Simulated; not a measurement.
# C10H10Cl2Ti: a spread of methods and bases, part 2 of 2

Gaussian basis; the settings change from run to run. Earlier steps stand in the parts before.

**7. MP2/6-31G**

Set apart from the defaults: high accuracy, the search for lower states set to light.

in.yaml

```yaml
crystal:
  periodic: [false, false, false]
  atoms:
    - {symbol: Cl, position_ang: [0.214344, 0.570872, -2.682847]}
    - {symbol: Ti, position_ang: [0.218493, -0.226326, -0.504287]}
    - {symbol: Cl, position_ang: [1.357197, -2.198940, -0.944406]}
    - {symbol: C, position_ang: [-1.866335, -1.147745, -1.239771]}
    - {symbol: C, position_ang: [-2.111095, 0.170186, -0.786880]}
    - {symbol: C, position_ang: [-1.836257, 0.215029, 0.586443]}
    - {symbol: C, position_ang: [-1.397282, -1.071695, 0.986067]}
    - {symbol: C, position_ang: [-1.454018, -1.913525, -0.141541]}
    - {symbol: C, position_ang: [0.705683, 1.790625, 0.609733]}
    - {symbol: C, position_ang: [1.687772, 1.672266, -0.392782]}
    - {symbol: C, position_ang: [2.457154, 0.533798, -0.120246]}
    - {symbol: C, position_ang: [1.981211, -0.037960, 1.083340]}
    - {symbol: C, position_ang: [0.912011, 0.743308, 1.541614]}
    - {symbol: H, position_ang: [-1.926575, -1.484415, -2.262086]}
    - {symbol: H, position_ang: [-2.408899, 1.002675, -1.404194]}
    - {symbol: H, position_ang: [-1.930821, 1.079548, 1.223986]}
    - {symbol: H, position_ang: [-1.101006, -1.367828, 1.980382]}
    - {symbol: H, position_ang: [-1.156247, -2.947986, -0.169390]}
    - {symbol: H, position_ang: [-0.047009, 2.561488, 0.667828]}
    - {symbol: H, position_ang: [1.779997, 2.303597, -1.260213]}
    - {symbol: H, position_ang: [3.233647, 0.126837, -0.747544]}
    - {symbol: H, position_ang: [2.348386, -0.944309, 1.537818]}
    - {symbol: H, position_ang: [0.339638, 0.570520, 2.439005]}
basis:
  gaussian: {orbitals: 6-31G}
hamiltonian: {xc: {name: HF}}
correlation: {method: mp2}
accuracy: high
scf: {lower_state_search: light}
output: {forces: true}
```

Started as:

```console
> dft run in.yaml --threads 11 --pin off --events-out ev --progress --plain --max-ram 110592MiB --backend cpu
```

Log (excerpt; [...] marks lines left out):

```text
Functional definition: HF
  name "HF"
  cite "Fock, Z. Phys. 61, 126 (1930) doi:10.1007/BF01340294"
  parent pbe
[...]
4537 factors; integrals over basis functions are off by at most 6.5e-9 eV
[...]
mean field -58551.61226667 eV, -2151.7320630920 hartree, gradient 4.8e-8 eV, S^2 0.000000; 4 other end points of the search recorded, 0 dependent functions left out
25 core orbitals not correlated: weight in the atoms' cores, before any rotation towards them, 1.000 or more for the frozen orbitals, at most 0.000 for the correlated occupied ones
reference -58551.61226667 eV, -2151.7320630920 hartree; 38, 38 occupied and 102, 102 virtual orbitals, 4537 factors
second order -35.33336973 eV of doubles, -0.00000000 eV of singles
[...]
Total energy: -58586.94563640 eV, -2153.0305404796 hartree
Atom 0 at     0.214344     0.570872    -2.682847 Å, force     0.006746     0.327567    -0.950357 eV/Å
[...]
Atom 13 at    -1.926575    -1.484415    -2.262086 Å, force    -0.096027    -0.094656    -0.200932 eV/Å
Atom 14 at    -2.408899     1.002675    -1.404194 Å, force    -0.174485     0.146848    -0.109873 eV/Å
Atom 15 at    -1.930821     1.079548     1.223986 Å, force    -0.137869     0.155553     0.163824 eV/Å
Atom 16 at    -1.101006    -1.367828     1.980382 Å, force    -0.071055    -0.103002     0.248263 eV/Å
Atom 17 at    -1.156247    -2.947986    -0.169390 Å, force    -0.034198    -0.224742     0.012829 eV/Å
Atom 18 at    -0.047009     2.561488     0.667828 Å, force    -0.074064     0.253812     0.086841 eV/Å
Atom 19 at     1.779997     2.303597    -1.260213 Å, force     0.079802     0.177490    -0.118687 eV/Å
Atom 20 at     3.233647     0.126837    -0.747544 Å, force     0.222218    -0.036093    -0.089482 eV/Å
Atom 21 at     2.348386    -0.944309     1.537818 Å, force     0.154327    -0.126311     0.156199 eV/Å
Atom 22 at     0.339638     0.570520     2.439005 Å, force    -0.045808     0.034873     0.258268 eV/Å
Dipole moment:    -0.477731     0.494917     1.102712 e Å
```

Run time: 20 s. Hardware: 11 threads of AMD EPYC 7R13, shared host; peak memory 1.7 GiB.

Largest force 1.529 eV/Å, dipole 6.24 D.

**8. wB97X/cc-pVTZ-DK**

Changes to in.yaml since step 7:

```diff
@@ -27,7 +27,3 @@
 basis:
-  gaussian: {orbitals: 6-31G}
-hamiltonian: {xc: {name: HF}}
-correlation: {method: mp2}
-accuracy: high
-scf: {lower_state_search: light}
-output: {forces: true}
+  gaussian: {orbitals: cc-pVTZ-DK}
+hamiltonian: {xc: {name: wB97X}}
```

Started as:

```console
> dft run in.yaml --threads 11 --pin off --events-out ev --progress --plain --max-ram 110592MiB --backend cuda --devices 0, --max-vram 75GiB
```

Log (excerpt; [...] marks lines left out):

```text
Functional definition: wB97X
  name "wB97X"
  cite "Chai & Head-Gordon, J. Chem. Phys. 128, 084106 (2008) doi:10.1063/1.2834918"
  cite "Becke, J. Chem. Phys. 107, 8554 (1997) doi:10.1063/1.475007"
[...]
  # The coefficients of nought are those of the uniform gas.
[...]
      + exact_x_lr(omega)
[...]
      + integral(e_c_pw_opposite_spin*poly(b97_u_opposite, 1, cos1, cos2, cos3, cos4))
3381 factors; their error is unknown
763 factors; integrals over basis functions are off by at most 3.1e-6 eV
[...]
mean field -58900.09142679 eV, -2164.5384360185 hartree, gradient 6.8e-5 eV, S^2 0.000000; 0 other end points of the search recorded, 0 dependent functions left out
reference -58900.09136980 eV, -2164.5384339243 hartree; 63, 63 occupied and 513, 513 virtual orbitals, 3381 factors
Total energy: -58900.09136980 eV, -2164.5384339243 hartree
Relativity: scalar
```

Run time: 4.7 s. Hardware: 1 × H100 with 11 threads of AMD EPYC 7R13, shared host; peak host memory 1.4 GiB.

**9. B97M-V/def2-mTZVP**

This run has atoms shaken by 0.03 Å, relativity set to scalar, the search for lower states set to light.

in.yaml

```yaml
crystal:
  periodic: [false, false, false]
  atoms:
    - {symbol: Cl, position_ang: [0.211621, 0.559509, -2.672842]}
    - {symbol: Ti, position_ang: [0.177171, -0.225534, -0.486657]}
    - {symbol: Cl, position_ang: [1.340699, -2.174250, -0.931285]}
    - {symbol: C, position_ang: [-1.901372, -1.211607, -1.245528]}
    - {symbol: C, position_ang: [-2.073625, 0.199153, -0.761684]}
    - {symbol: C, position_ang: [-1.790170, 0.232978, 0.597945]}
    - {symbol: C, position_ang: [-1.414984, -1.076328, 1.013323]}
    - {symbol: C, position_ang: [-1.478107, -1.932524, -0.179600]}
    - {symbol: C, position_ang: [0.691167, 1.828537, 0.549502]}
    - {symbol: C, position_ang: [1.662376, 1.677041, -0.333835]}
    - {symbol: C, position_ang: [2.454386, 0.553384, -0.127773]}
    - {symbol: C, position_ang: [1.973474, -0.058174, 1.090779]}
    - {symbol: C, position_ang: [0.902091, 0.760199, 1.510286]}
    - {symbol: H, position_ang: [-1.956740, -1.474473, -2.244434]}
    - {symbol: H, position_ang: [-2.388162, 1.007156, -1.410151]}
    - {symbol: H, position_ang: [-1.973047, 1.039102, 1.173495]}
    - {symbol: H, position_ang: [-1.144071, -1.353461, 2.011736]}
    - {symbol: H, position_ang: [-1.208367, -2.920671, -0.164380]}
    - {symbol: H, position_ang: [-0.043743, 2.580637, 0.663862]}
    - {symbol: H, position_ang: [1.802856, 2.242165, -1.229464]}
    - {symbol: H, position_ang: [3.242182, 0.141041, -0.765106]}
    - {symbol: H, position_ang: [2.341355, -0.937212, 1.546585]}
    - {symbol: H, position_ang: [0.363618, 0.626125, 2.447802]}
basis:
  gaussian: {orbitals: def2-mTZVP}
hamiltonian: {xc: {name: B97M-V}, pseudopotentials: {relativity: scalar}}
scf: {lower_state_search: light}
```

Launched as before.

Log (excerpt; [...] marks lines left out):

```text
Functional definition: B97M-V
  name "B97M-V"
  cite "Mardirossian & Head-Gordon, J. Chem. Phys. 142, 074111 (2015) doi:10.1063/1.4907719"
  cite "Becke, J. Chem. Phys. 107, 8554 (1997) doi:10.1063/1.475007"
  cite "Vydrov & Van Voorhis, J. Chem. Phys. 133, 244103 (2010) doi:10.1063/1.3521275"
  # Of w^i u^j: cxij and so on, Table III.
[...]
  gx(w, u) = cx00 + cx01*u + cx02*u^2 + (cx10 + cx11*u)*w
  gss(w, u) = css00 + css02*u^2 + css10*w + (css32*w^3 + css42*w^4)*u^2
  gos(w, u) = cos00 + cos01*u + cos03*u^3 + cos10*w + cos32*w^3*u^2
[...]
      + integral(e_c_pw_mod_opposite_spin*gos(b97_w_opposite, b97_u_opposite)) + vv10(b, c)
3080 factors; their error is unknown
[...]
mean field -58861.65524217 eV, -2163.1259322870 hartree, gradient 2.7e-5 eV, S^2 0.000000; 0 other end points of the search recorded, 0 dependent functions left out
reference -58861.65532798 eV, -2163.1259354405 hartree; 63, 63 occupied and 234, 234 virtual orbitals, 3080 factors
Total energy: -58861.65532798 eV, -2163.1259354405 hartree
Relativity: scalar
```

Run time: 2.7 s. Hardware: 1 × H100 with 11 threads of AMD EPYC 7R13, shared host; peak host memory 1.1 GiB.

**10. The runs in one table**

```tsv
level	charge	multiplicity	geometry	functions	energy (eV)	time
revPBE/ANO-RCC-VTZP	-1	2	relaxed	567	-58629.198	11 s
rPW86-PBE/cc-pVTZ	1	2	relaxed	576	-58756.084	20 s
r2SCAN0/cc-pVTZ	0	1	shaken	576	-58688.308	3.8 s
PBEsol/cc-pVDZ	0	1	shaken	269	-58558.136	4.3 s
PBE0-DH/def2-mTZVPP	0	1	shaken	327	-58664.677	13 s
MP2/6-31G	0	1	relaxed	165	-58586.946	20 s
wB97X/cc-pVTZ-DK	0	1	relaxed	576	-58900.091	4.7 s
B97M-V/def2-mTZVP	0	1	shaken	297	-58861.655	2.7 s
```

**11. Results**

This closing draws on all 2 parts.

| quantity | value |
| --- | --- |
| runs | 8 |
| quickest | B97M-V/def2-mTZVP, 2.7 s |
| slowest | rPW86-PBE/cc-pVTZ, 20 s |
| spread of total energies, same state and geometry | 313.1 eV |

In words: Run time spans a factor of 8, from B97M-V/def2-mTZVP to rPW86-PBE/cc-pVTZ. The jobs differ in tasks and options as well as level. Total energies at one charge and spin differ by 313 eV between levels, so only differences within one level mean anything. Some of these runs are scalar-relativistic and others not, which shifts the totals of all-electron atoms past neon by eV; core potentials, where a basis has them, take the core out of the total altogether. At the PBE0-D4/def2-TZVP geometry and in the same state, runs without warnings or point charges leave forces up to 1.53 eV/Å (MP2/6-31G), against 22.3 eV/Å where the atoms were moved.
